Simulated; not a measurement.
# HfO₂: one atom moved over a plane, part 2 of 4

How does the energy of HfO₂ (P4_2/mnm, No. 136; 6 atoms in the cell) change over two coordinates at once? A grid of runs gives the map.

DFT PBEsol, scalar-relativistic, plane waves, PAW.

## (3) Full relaxation

input.yaml

```yaml
crystal:
  lattice:
    - [4.81353299, 0.0, 0.0]
    - [0.0, 4.81353299, 0.0]
    - [0.0, 0.0, 3.20541541]
  atoms:
    - { symbol: Hf, position: [0.0, 0.0, 0.0] }
    - { symbol: Hf, position: [0.5, 0.5, 0.5] }
    - { symbol: O, position: [0.19495512, 0.80504488, 0.5] }
    - { symbol: O, position: [0.30504488, 0.30504488, 0.0] }
    - { symbol: O, position: [0.69495512, 0.69495512, 0.0] }
    - { symbol: O, position: [0.80504488, 0.19495512, 0.5] }
basis:
  ecutwfc: 420
kpoints:
  mp_grid: { grid: [6, 6, 8] }
hamiltonian:
  xc: pbesol
  pseudopotentials: { kind: paw, paw: { folder: soft_1 } }
scf:
  occupations: { method: gaussian, width: 0.02 }
output:
  forces: true
  stress: true
  eigenvalues: true
  write_density: true
  write_potential: true
  elf: true
  volumetric_format: npy
relax:
  adjacent_minimum: "off"
  f_tol: 0.005
  max_steps: 80
  cell: { stress_tol: 0.05 }
```

Launch:

```
> dft run input.yaml --threads 2 --pin off --max-ram 4096MiB --backend cpu --events-out ev --progress --plain --runs-dir out
```

The log of the run:

```text
Warning: <dir> the record states the generating functional pbe (its physics header spells it `PBE`), which answers neither for hamiltonian.xc's functional nor for the pbesol family's — results may be inconsistent (PPs are generated against a specific XC)
Warning: <dir> the record states the generating functional pbe (its physics header spells it `PBE`), which answers neither for hamiltonian.xc's functional nor for the pbesol family's — results may be inconsistent (PPs are generated against a specific XC)
Warning: RAYON_NUM_THREADS=2 ignored (pool sized by the plan → 2); use --threads N
Engine: dft, x86_64-unknown-linux-gnu
Pseudopotentials: kind: paw
Pseudopotential: Hf, paw, valence charge 26, recommended cutoff 420 eV (normal), <dir>
Pseudopotential: O, paw, valence charge 6, recommended cutoff 420 eV (normal), <dir>
Functional definition: PBEsol
  exchange = pbesol_x
  correlation = pbesol_c
Crystal: 6 atoms, lattice volume = 74.270 Å³
Basis set: ecut = 420 eV, 1439 PW (Γ), exchange–correlation on 72×72×48 points (8 copies of the dense FFT grid, shifted against one another)
Bands: 46, of which v1, the nominal top of the filled ones, is band 38 counted from 1 (37 counted from 0)
Symmetry: 16 space group operations
Space group: P42/mnm (ITA 136), of the structure as read, at distance tolerance 4.2e-5 Å
k-points: 50 of 288
Non-local potential: Hf, projectors of the file, l = 0: 3, l = 1: 2, l = 2: 2, l = 3: 3
Non-local potential: O, projectors of the file, l = 0: 2, l = 1: 2, l = 2: 1
PAW form: soft (Blöchl's): semilocal exchange-correlation on the pseudo side does not see the compensation charge
PAW frozen core: Hf, regenerated for the run's functional, and the local potential with it (the file was generated under x = pbe(κ = 0.804, μ = 0.2195149727645171), c = pbe(β = 0.06672455060314922))
PAW frozen core: O, regenerated for the run's functional, and the local potential with it (the file was generated under x = pbe(κ = 0.804, μ = 0.2195149727645171), c = pbe(β = 0.06672455060314922))
PAW one-centre angular grid: Hf, 590 points (default); XC on 64 Gauss nodes
PAW one-centre angular grid: O, 110 points (default); XC on 64 Gauss nodes
Initial density: superposition of atomic densities (chi_scale 0.1, normalization cell, long waves kept (reshape's long-wave potential 0.00 eV rms))
Initial wavefunctions: pseudopotential atomic-orbital guess
Functional: x = pbesol(κ = 0.804, μ = 0.12345679012345678), c = pbesol(β = 0.046)
SCF iter   1: F=—  HF=-33453.320644 eV  |F-HF|=—  |Δ(HF+E_count)|=         —  Δρ=8.84e-2  dr2=4.76e0  ethr=3.10e-3  ⟨swp⟩=5.6  Hψ=7278  notcnv=0
preconditioner: auto → Resta (q_TF=auto, 2.739 Å⁻¹)  ε∞=4.7  [insulator: Δε(μ)=2.945 eV  Ē_g=19.044 eV  σ=0.020 eV  W_gap=1.00  n_scr=30 (ndim 8)  ℏωp=36.6 eV  f_vac=0.005  D(μ)=0.00/eV (n_scr^D=0)  ε∞_Penn≈4.7]
SCF iter   2: F=—  HF=-33452.190498 eV  |F-HF|=—  |Δ(HF+E_count)|=    1.13e0  Δρ=4.03e-2  dr2=1.16e0  ethr=3.10e-3  ⟨swp⟩=2.4  Hψ=4922  notcnv=0  defer=94
SCF iter   3: F=—  HF=-33451.861181 eV  |F-HF|=—  |Δ(HF+E_count)|=   3.29e-1  Δρ=2.17e-2  dr2=3.27e-1  ethr=1.52e-3  ⟨swp⟩=2.0  Hψ=3979  notcnv=0  defer=94
SCF iter   4: F=—  HF=-33451.766986 eV  |F-HF|=—  |Δ(HF+E_count)|=   9.42e-2  Δρ=7.35e-3  dr2=2.74e-2  ethr=4.30e-4  ⟨swp⟩=2.7  Hψ=4579  notcnv=0  defer=88
SCF iter   5: F=—  HF=-33451.783550 eV  |F-HF|=—  |Δ(HF+E_count)|=   1.66e-2  Δρ=3.56e-3  dr2=9.39e-3  ethr=3.60e-5  ⟨swp⟩=2.1  Hψ=4166  notcnv=0  defer=86
SCF iter   6: F=—  HF=-33451.779500 eV  |F-HF|=—  |Δ(HF+E_count)|=   4.05e-3  Δρ=6.47e-4  dr2=3.09e-4  ethr=1.24e-5  ⟨swp⟩=2.0  Hψ=4481  notcnv=0  defer=86
SCF iter   7: F=—  HF=-33451.780150 eV  |F-HF|=—  |Δ(HF+E_count)|=   6.50e-4  Δρ=4.07e-4  dr2=1.08e-4  ethr=4.07e-7  ⟨swp⟩=2.0  Hψ=4175  notcnv=0  defer=86
SCF iter   8: F=—  HF=-33451.780182 eV  |F-HF|=—  |Δ(HF+E_count)|=   3.18e-5  Δρ=6.69e-5  dr2=3.36e-6  ethr=1.42e-7  ⟨swp⟩=2.0  Hψ=3703  notcnv=0  defer=86
SCF iter   9: F=—  HF=-33451.780189 eV  |F-HF|=—  |Δ(HF+E_count)|=   7.51e-6  Δρ=1.23e-5  dr2=1.04e-7  ethr=4.42e-9  ⟨swp⟩=2.8  Hψ=4077  notcnv=0  defer=86
SCF iter  10: F=-33451.780189 eV  HF=-33451.780189 eV  |F-HF|=1.08e-9  |Δ(HF+E_count)|=   8.24e-8  Δρ=2.52e-6  dr2=3.17e-9  ethr=1.32e-10  ⟨swp⟩=15.0  Hψ=17015  notcnv=0
SCF 1 converged in 10 iterations: F = -33451.780189 eV  dr2 = 3.17e-9
relax step   1: F+E_penalty+E_count = -33451.78018910 eV  Δ(F+E_penalty+E_count) = +0.000e0 eV  max|allowed force component| = 1.233e-2 eV/Å  Δτ_max = 0.0000 Å  P = +1.937 GPa  Ω = 74.270 Å³  (10 SCF iters, dr2 threshold 1.00e-7 eV, accepted)
Crystal: 6 atoms, lattice volume = 75.015 Å³
Basis set: ecut = 420 eV, 1455 PW (Γ), exchange–correlation on 72×72×48 points (8 copies of the dense FFT grid, shifted against one another)
Initial density: handed on by an earlier stage of this run
Initial wavefunctions: those handed on with the density
iter 1 solved again at ethr=2.85e-6 eV; its pass at ethr=3.10e-3 eV (dr2=2.17e-3 eV) is discarded
SCF iter   1: F=—  HF=-33451.782061 eV  |F-HF|=—  |Δ(HF+E_count)|=         —  Δρ=1.45e-3  dr2=1.50e-3  ethr=2.85e-6  ⟨swp⟩=2.1  Hψ=10733  notcnv=0
preconditioner: auto → Resta (q_TF=auto, 2.734 Å⁻¹)  ε∞=5.1  [insulator: Δε(μ)=3.885 eV  Ē_g=17.863 eV  σ=0.020 eV  W_gap=1.00  n_scr=30 (ndim 8)  ℏωp=36.4 eV  f_vac=0.091  D(μ)=0.00/eV (n_scr^D=0)  ε∞_Penn≈5.1]
SCF iter   2: F=—  HF=-33451.781697 eV  |F-HF|=—  |Δ(HF+E_count)|=   3.64e-4  Δρ=6.20e-4  dr2=4.42e-4  ethr=1.97e-6  ⟨swp⟩=2.0  Hψ=2918  notcnv=0
SCF iter   3: F=—  HF=-33451.781546 eV  |F-HF|=—  |Δ(HF+E_count)|=   1.51e-4  Δρ=3.16e-4  dr2=1.04e-4  ethr=5.81e-7  ⟨swp⟩=2.6  Hψ=3822  notcnv=0
SCF iter   4: F=—  HF=-33451.781519 eV  |F-HF|=—  |Δ(HF+E_count)|=   2.74e-5  Δρ=1.12e-4  dr2=1.08e-5  ethr=1.37e-7  ⟨swp⟩=2.0  Hψ=4146  notcnv=0
SCF iter   5: F=—  HF=-33451.781525 eV  |F-HF|=—  |Δ(HF+E_count)|=   6.14e-6  Δρ=5.81e-5  dr2=2.36e-6  ethr=1.42e-8  ⟨swp⟩=2.0  Hψ=3711  notcnv=0
SCF iter   6: F=-33451.781523 eV  HF=-33451.781522 eV  |F-HF|=1.30e-7  |Δ(HF+E_count)|=   2.26e-6  Δρ=1.28e-5  dr2=1.04e-7  ethr=7.89e-10  ⟨swp⟩=11.1  Hψ=21854  notcnv=0
SCF 2 converged in 6 iterations: F = -33451.781523 eV  dr2 = 1.04e-7
relax step   2: F+E_penalty+E_count = -33451.78152256 eV  Δ(F+E_penalty+E_count) = -1.333e-3 eV  max|allowed force component| = 1.971e-2 eV/Å  Δτ_max = 0.0014 Å  P = -0.356 GPa  Ω = 75.015 Å³  energy of the carried Pulay correction = -2.277e-3 eV  (6 SCF iters, dr2 threshold 6.00e-7 eV, accepted)
Crystal: 6 atoms, lattice volume = 74.906 Å³
iter 1 solved again at ethr=7.73e-8 eV; its pass at ethr=3.10e-3 eV (dr2=5.87e-5 eV) is discarded
SCF iter   1: F=—  HF=-33451.782060 eV  |F-HF|=—  |Δ(HF+E_count)|=         —  Δρ=2.93e-4  dr2=4.57e-5  ethr=7.73e-8  ⟨swp⟩=2.4  Hψ=10466  notcnv=0
preconditioner: auto → Resta (q_TF=auto, 2.735 Å⁻¹)  ε∞=5.1  [insulator: Δε(μ)=3.894 eV  Ē_g=17.879 eV  σ=0.020 eV  W_gap=1.00  n_scr=30 (ndim 8)  ℏωp=36.4 eV  f_vac=0.086  D(μ)=0.00/eV (n_scr^D=0)  ε∞_Penn≈5.1]
SCF iter   2: F=—  HF=-33451.782046 eV  |F-HF|=—  |Δ(HF+E_count)|=   1.38e-5  Δρ=1.35e-4  dr2=1.25e-5  ethr=6.01e-8  ⟨swp⟩=2.0  Hψ=2966  notcnv=0
SCF iter   3: F=—  HF=-33451.782043 eV  |F-HF|=—  |Δ(HF+E_count)|=   2.64e-6  Δρ=5.68e-5  dr2=2.99e-6  ethr=1.64e-8  ⟨swp⟩=2.2  Hψ=3346  notcnv=0
SCF iter   4: F=-33451.782042 eV  HF=-33451.782042 eV  |F-HF|=7.27e-8  |Δ(HF+E_count)|=   6.57e-7  Δρ=2.03e-5  dr2=3.26e-7  ethr=4.77e-10  ⟨swp⟩=7.4  Hψ=17407  notcnv=0
SCF 3 converged in 4 iterations: F = -33451.782042 eV  dr2 = 3.26e-7
relax step   3: F+E_penalty+E_count = -33451.78204234 eV  Δ(F+E_penalty+E_count) = -5.198e-4 eV  max|allowed force component| = 4.235e-4 eV/Å  Δτ_max = 0.0014 Å  P = -0.041 GPa  Ω = 74.906 Å³  energy of the carried Pulay correction = -1.945e-3 eV  (4 SCF iters, dr2 threshold 3.62e-7 eV, accepted)
[... 8 lines left out ...]
relax step   4: F+E_penalty+E_count = -33451.78209376 eV  Δ(F+E_penalty+E_count) = -5.142e-5 eV  max|allowed force component| = 2.073e-3 eV/Å  Δτ_max = 0.0003 Å  P = +0.012 GPa  Ω = 74.895 Å³  energy of the carried Pulay correction = -1.911e-3 eV  (4 SCF iters, dr2 threshold 6.65e-8 eV, accepted)
[... 10 lines left out ...]
relax step   5: F+E_penalty+E_count = -33451.78418113 eV  Δ(F+E_penalty+E_count) = -2.087e-3 eV  max|allowed force component| = 2.185e-3 eV/Å  Δτ_max = 0.0000 Å  P = +0.064 GPa  Ω = 74.895 Å³  stress off target by 7.32e-2 GPa  SCF on the basis re-selected at this cell (its energy is not comparable with the rows above)  (6 SCF iters)
[... 9 lines left out ...]
relax step   6: F+E_penalty+E_count = -33451.78411705 eV  Δ(F+E_penalty+E_count) = +6.409e-5 eV  max|allowed force component| = 9.239e-5 eV/Å  Δτ_max = 0.0001 Å  P = +0.001 GPa  Ω = 74.918 Å³  energy of the carried Pulay correction = -7.022e-5 eV  (4 SCF iters, dr2 threshold 1.34e-8 eV, accepted)
iter 1 solved again at ethr=1.17e-7 eV; its pass at ethr=3.10e-3 eV (dr2=8.88e-5 eV) is discarded
SCF iter   1: F=—  HF=-33451.784158 eV  |F-HF|=—  |Δ(HF+E_count)|=         —  Δρ=3.96e-6  dr2=9.05e-9  ethr=1.17e-7  ⟨swp⟩=3.7  Hψ=14787  notcnv=0
eigensolver tolerance schedule: the retry pair's looser diagonalisation over-reported the residual by 9809.99 of it (diagonalisation noise at 0.59 of the residual, at the tolerance the schedule requests for it); recorded, not acted on — ethr = c·dr2/N_el stays at c = 1.0e-1
preconditioner: auto → Resta (q_TF=auto, 2.735 Å⁻¹)  ε∞=5.1  [insulator: Δε(μ)=3.893 eV  Ē_g=17.878 eV  σ=0.020 eV  W_gap=1.00  n_scr=30 (ndim 8)  ℏωp=36.4 eV  f_vac=0.088  D(μ)=0.00/eV (n_scr^D=0)  ε∞_Penn≈5.1]
SCF iter   2: F=—  HF=-33451.784158 eV  |F-HF|=—  |Δ(HF+E_count)|=   2.59e-7  Δρ=2.19e-6  dr2=3.19e-9  ethr=1.19e-11  ⟨swp⟩=4.0  Hψ=6782  notcnv=0
SCF iter   3: F=—  HF=-33451.784158 eV  |F-HF|=—  |Δ(HF+E_count)|=   2.21e-9  Δρ=1.12e-6  dr2=8.54e-10  ethr=4.20e-12  ⟨swp⟩=2.0  Hψ=4195  notcnv=0
SCF iter   4: F=—  HF=-33451.784158 eV  |F-HF|=—  |Δ(HF+E_count)|=  2.55e-10  Δρ=3.69e-7  dr2=1.18e-10  ethr=1.12e-12  ⟨swp⟩=2.1  Hψ=4208  notcnv=0
SCF iter   5: F=-33451.784158 eV  HF=-33451.784158 eV  |F-HF|=1.46e-11  |Δ(HF+E_count)|=  5.09e-11  Δρ=2.05e-7  dr2=4.09e-11  ethr=1.00e-12  ⟨swp⟩=6.7  Hψ=11998  notcnv=0
SCF 7 converged in 5 iterations: F = -33451.784158 eV  dr2 = 4.09e-11
relax step   7: F+E_penalty+E_count = -33451.78415822 eV  Δ(F+E_penalty+E_count) = -4.117e-5 eV  max|allowed force component| = 1.035e-4 eV/Å  Δτ_max = 0.0000 Å  P = +0.002 GPa  Ω = 74.918 Å³  stress off target by 2.95e-3 GPa  SCF on the basis re-selected at this cell (its energy is not comparable with the rows above)  (5 SCF iters)
basis re-selected at this cell: Δ(F+E_penalty+E_count) = -4.117e-5 eV, ΔP = +0.001 GPa vs the last step (what re-selecting the basis moved, of the pressure what is left beyond the Pulay correction that the steps carried, after the strain that the cell walked since its last selection, with what the two solves' SCF thresholds leave and, on support functions, any second-order correction that the steps lacked; it is no measure of the basis error at this ecutwfc). This SCF's stress stands 2.95e-3 GPa from its target on what of the cell is left free (relax.cell.stress_tol is 5.00e-2 GPa) and its largest allowed force component is 1.03e-4 eV/Å (relax.f_tol is 5.00e-3 eV/Å): within both
SCF converged after 5 iterations
Free energy (F): -33451.784158 eV
Harris-Foulkes:  -33451.784158 eV  (|F-HF|=1.46e-11)
Internal energy: -33451.784158 eV  (E = F + TS)
E sigma→0 (E₀):  -33451.784158 eV
Fermi energy:    13.243206 eV
--- Per-component energies (eV) ---
  E_band       = -206.765252
  E_kinetic    = 1482.245325
  E_local      = -15494.839873  (includes V_loc(G=0)·N_el)
  E_nonlocal   = 353.934956
  E_hartree    = 7315.635698
  E_xc         = -810.217460
  E_vxc        = -869.850725  (∫ρ·V_xc dr)
  E_paw        = -15787.793018  (= ΣΔE_a)
  E_vpaw       = -309.530041  (= ΣTr[D̂ρ^β])
  E_aug_tail   = 0.003099  (compensation charges beyond the density's cutoff)
  E_ewald      = -10513.396149
  E_core_change = 2.643264  (= ΣΔE_core)
  E_smearing   = -0.000000  (= −TS)
  E_closure    = 0.000000  (closes the sum)
  Σ components = -33451.784158   (vs F -33451.784158, Δ=0.00e0)
--- Forces (eV/Å), atoms counted from 1 ---
  atom   1  Hf     0.00000000    -0.00000000     0.00000000
  atom   2  Hf     0.00000000     0.00000000     0.00000000
  atom   3  O     -0.00010348     0.00010348     0.00000000
  atom   4  O      0.00010348     0.00010348     0.00000000
  atom   5  O     -0.00010348    -0.00010348     0.00000000
  atom   6  O      0.00010348    -0.00010348     0.00000000
  max |Σ_I F_I| component: 1.30e-18 eV/Å
--- Stress (GPa, compression-positive) ---
        0.002946       0.000000       0.000000
        0.000000       0.002946       0.000000
        0.000000       0.000000       0.000151
  P = ⅓ Tr σ = 0.0020 GPa (0.020 kbar)
--- Band table (eV; the first three rows and the last of 50) ---
  k-point 0: bands = ["-49.0252", "-49.0156", "-17.9929", "-17.9929", "-17.6997", "-17.6997", "-17.5830", "-17.5208", "-6.2898", "-5.4862", "-4.3675", "-4.3675", "1.1121", "1.1121", "1.1199", "1.1521", "1.1521", "1.1549", "1.1591", "1.1591", "1.1823", "1.1892", "1.2066", "1.2107", "1.3000", "1.3000", "5.7317", "6.2500", "6.9184", "7.7511", "7.7511", "9.4779", "9.4779", "9.7303", "10.6569", "10.9031", "10.9031", "11.2965", "15.1899", "15.3707", "16.4908", "16.8539", "16.8539", "17.4431", "19.1718", "19.6325"]
  k-point 1: bands = ["-49.0217", "-49.0128", "-17.9665", "-17.9665", "-17.6975", "-17.6975", "-17.6786", "-17.6236", "-6.1023", "-5.3514", "-4.4748", "-4.4748", "1.1168", "1.1168", "1.1253", "1.1547", "1.1547", "1.1550", "1.1596", "1.1596", "1.1795", "1.1851", "1.2006", "1.2045", "1.2854", "1.2854", "5.9938", "6.4479", "7.0823", "7.7293", "7.7293", "9.2719", "9.6665", "9.6665", "10.0945", "10.7041", "10.7041", "11.1944", "15.5173", "15.8624", "16.3735", "16.8000", "16.8000", "17.8175", "18.9517", "19.9234"]
  k-point 2: bands = ["-49.0132", "-49.0064", "-17.9003", "-17.8986", "-17.8986", "-17.8621", "-17.6957", "-17.6957", "-5.6400", "-5.0481", "-4.7292", "-4.7292", "1.1297", "1.1297", "1.1442", "1.1505", "1.1577", "1.1577", "1.1638", "1.1638", "1.1727", "1.1756", "1.1786", "1.2092", "1.2522", "1.2522", "6.6806", "6.9219", "7.5586", "7.7791", "7.7791", "8.3473", "9.0455", "9.9630", "9.9630", "10.2377", "10.2377", "10.8223", "16.1571", "16.2198", "16.7436", "16.8865", "16.8865", "18.3671", "18.8253", "20.6118"]
  k-point 49: bands = ["-48.9991", "-48.9991", "-18.1850", "-18.1850", "-17.7660", "-17.7660", "-17.7353", "-17.7353", "-5.1372", "-5.1372", "-4.7325", "-4.7325", "1.1468", "1.1468", "1.1583", "1.1583", "1.1598", "1.1598", "1.1654", "1.1654", "1.1674", "1.1674", "1.2036", "1.2036", "1.2154", "1.2154", "7.1766", "7.1766", "7.2589", "7.2589", "8.2171", "8.2171", "9.2897", "9.2897", "10.2273", "10.2273", "10.8278", "10.8278", "16.3835", "16.3835", "17.0966", "17.0966", "17.7174", "17.7174", "20.5518", "20.5518"]
--- Relaxed structure (5 steps of the walk, 5 accepted, 2 SCFs on fresh bases) ---
  F+E_penalty+E_count = -33451.78415822 eV   max|allowed force component| = 1.035e-4 eV/Å   (the final SCF, on the basis selected at the relaxed cell)
  cell:  # Å, volume = 74.9177 Å³
    - [4.830971445257844, -3.859565464891289e-34, 0.0]
    - [-3.859565464891289e-34, 4.830971445257844, 0.0]
    - [0.0, 0.0, 3.210077221061756]
  atoms:
    - { symbol: Hf, position: [-9.38501732803738e-21, 1.7504696704476433e-35, 0.0] }
    - { symbol: Hf, position: [0.5000000000000001, 0.5000000000000001, 0.5] }
    - { symbol: O, position: [0.19497172530989373, 0.8050282746901065, 0.5] }
    - { symbol: O, position: [0.3050282746901064, 0.3050282746901064, 0.0] }
    - { symbol: O, position: [0.6949717253098938, 0.6949717253098938, 0.0] }
    - { symbol: O, position: [0.8050282746901065, 0.19497172530989373, 0.5] }
```

Run time: 33 s. Hardware: 2 threads of Intel Xeon Platinum 8488C (Sapphire Rapids), shared host; peak memory 0.51 GiB.

The steps of the relaxation:

```
step  E - E(step 1) (eV/cell)  largest force component (eV/Å)  pressure (GPa)  volume (Å³)
   1                   0.0000                          0.0123            1.94        74.27
   2                  -0.0013                          0.0197           -0.36        75.01
   3                  -0.0019                          0.0004           -0.04        74.91
   4                  -0.0019                          0.0021            0.01        74.89
   5                  -0.0040                          0.0022            0.06        74.89
   6                  -0.0039                          0.0001            0.00        74.92
   7                  -0.0040                          0.0001            0.00        74.92
```

Step 1 is the start. Steps 5, 7 each repeat the geometry before them on a plane-wave basis chosen anew, so the energy can jump there without any move.

|  | before | after | change |
| --- | --- | --- | --- |
| a (Å) | 4.814 | 4.831 | +0.4 % |
| b (Å) | 4.814 | 4.831 | +0.4 % |
| c (Å) | 3.205 | 3.210 | +0.1 % |
| volume (Å³/atom) | 12.38 | 12.49 | +0.9 % |
| shortest distance (Å) | 2.077 | 2.084 | +0.4 % |
| space group (0.01 Å) | P4_2/mnm | P4_2/mnm | same |

The run keeps the 16 symmetry operations of the start, so it could not have lowered the symmetry.

Density in a lattice plane of the grid's cell (edges 4.83 and 4.83 Å, at 0.000 of the third edge), which holds Hf and O.

Ten even steps from '0' (0.03 e/Å³) to '9' (59.69 e/Å³):
```
652000000000000000000025
210000000000000000000001
000000000000000000000000
000000000000000000000000
000000000000000001000000
000000000000000011100000
000000000000000011000000
000000000000000000000000
000000000000000000000000
000000000000000000000000
000000000000000000000000
000000000000000000000000
000000011000000000000000
000000111000000000000000
000000010000000000000000
000000000000000000000000
000000000000000000000000
210000000000000000000001
652000000000000000000025
973100000000000000000137
```
Columns run along the first of these edges and rows up along the second, over one cell in 24 and 20 even steps from the bottom left corner. Atoms in the plane (fractional): Hf at (1.00, 0.00), O at (0.31, 0.31), O at (0.69, 0.69).

ELF in the same plane.

Ten even steps from ' ' (0.02) to '@' (0.85):
```
@@@@@@%%++::                ::::::....::++%%@@@@
@@@@%%**--..            ..--++****++--::--**%%@@
####++--..            ..--**%%%%@@@@##++::--++##
--::..                ::++%%@@@@@@@@@@@@++::..::
                    ..==##%%@@%%##**%%@@%%++::  
                    ..==##@@@@##==--**@@@@%%==..
                    ..--**%%@@%%**++##@@@@%%++::
                    ..::==##@@@@@@@@@@@@@@##==..
        ..::------::....::==##%%@@@@@@%%##++::  
      ::==**######++--::..::--++######**==::    
    ::++##%%@@@@@@%%##==::....::------::..      
  ..==##@@@@@@@@@@@@@@##==::..                  
  ::++%%@@@@##++**%%@@%%**--..                  
  ..==%%@@@@**--==##@@@@##==..                  
    ::++%%@@%%**##%%@@%%##==..                  
--::..::++@@@@@@@@@@@@%%++::                ..::
####++--::++##@@@@%%%%**--..            ..--++##
@@@@%%**--::--++****++--..            ..--**%%@@
@@@@@@%%++::....::::::                ::++%%@@@@
@@@@@@@@**::                          ::**@@@@@@
```
Columns run along the first of these edges and rows up along the second, over one cell in 24 and 20 even steps from the bottom left corner. Atoms in the plane (fractional): Hf at (1.00, 0.00), O at (0.31, 0.31), O at (0.69, 0.69).

Both are smooth fields of the valence electrons: close to the nuclei they are not physical.

The highest ELF values outside the cores: 0.83 in the shell around O, 0.6 Å from O.

## (4) Reference cell

input.yaml

```yaml
crystal:
  lattice:
    - [4.8309714453, 0.0, 0.0]
    - [0.0, 4.8309714453, 0.0]
    - [0.0, 0.0, 3.2100772211]
  atoms:
    - { symbol: Hf, position: [0.0, 0.0, 0.0] }
    - { symbol: Hf, position: [0.5, 0.5, 0.5] }
    - { symbol: O, position: [0.1949717253, 0.8050282747, 0.5] }
    - { symbol: O, position: [0.3050282747, 0.3050282747, 0.0] }
    - { symbol: O, position: [0.6949717253, 0.6949717253, 0.0] }
    - { symbol: O, position: [0.8050282747, 0.1949717253, 0.5] }
basis:
  ecutwfc: 420
kpoints:
  mp_grid: { grid: [6, 6, 8] }
hamiltonian:
  xc: pbesol
  pseudopotentials: { kind: paw, paw: { folder: soft_1 } }
scf:
  occupations: { method: gaussian, width: 0.05 }
output:
  forces: true
  stress: true
  eigenvalues: true
```

Launch:

```
> dft run input.yaml --threads 2 --pin off --max-ram 4096MiB --backend cpu --events-out ev --progress --plain --runs-dir out
```

The log of the run, shortened:

```text
Warning: <dir> the record states the generating functional pbe (its physics header spells it `PBE`), which answers neither for hamiltonian.xc's functional nor for the pbesol family's — results may be inconsistent (PPs are generated against a specific XC)
[...]
Warning: RAYON_NUM_THREADS=2 ignored (pool sized by the plan → 2); use --threads N
[...]
Pseudopotentials: kind: paw
Pseudopotential: Hf, paw, valence charge 26, recommended cutoff 420 eV (normal), <dir>
Pseudopotential: O, paw, valence charge 6, recommended cutoff 420 eV (normal), <dir>
Functional definition: PBEsol
[...]
--- Forces (eV/Å), atoms counted from 1 ---
  atom   1  Hf     0.00000000     0.00000000     0.00000000
  atom   2  Hf    -0.00000000     0.00000000    -0.00000000
  atom   3  O     -0.00010594     0.00010594    -0.00000000
  atom   4  O      0.00010594     0.00010594    -0.00000000
  atom   5  O     -0.00010594    -0.00010594     0.00000000
  atom   6  O      0.00010594    -0.00010594     0.00000000
[...]
--- Stress (GPa, compression-positive) ---
        0.002922       0.000000       0.000000
        0.000000       0.002922       0.000000
        0.000000       0.000000       0.000119
  P = ⅓ Tr σ = 0.0020 GPa (0.020 kbar)
--- Band table (eV; the first three rows and the last of 50) ---
[...]
```

Wall time 4.6 s (2 threads of Intel Xeon Platinum 8488C (Sapphire Rapids), shared host); peak memory 0.49 GiB.

(Continued in part 3 of 4.)
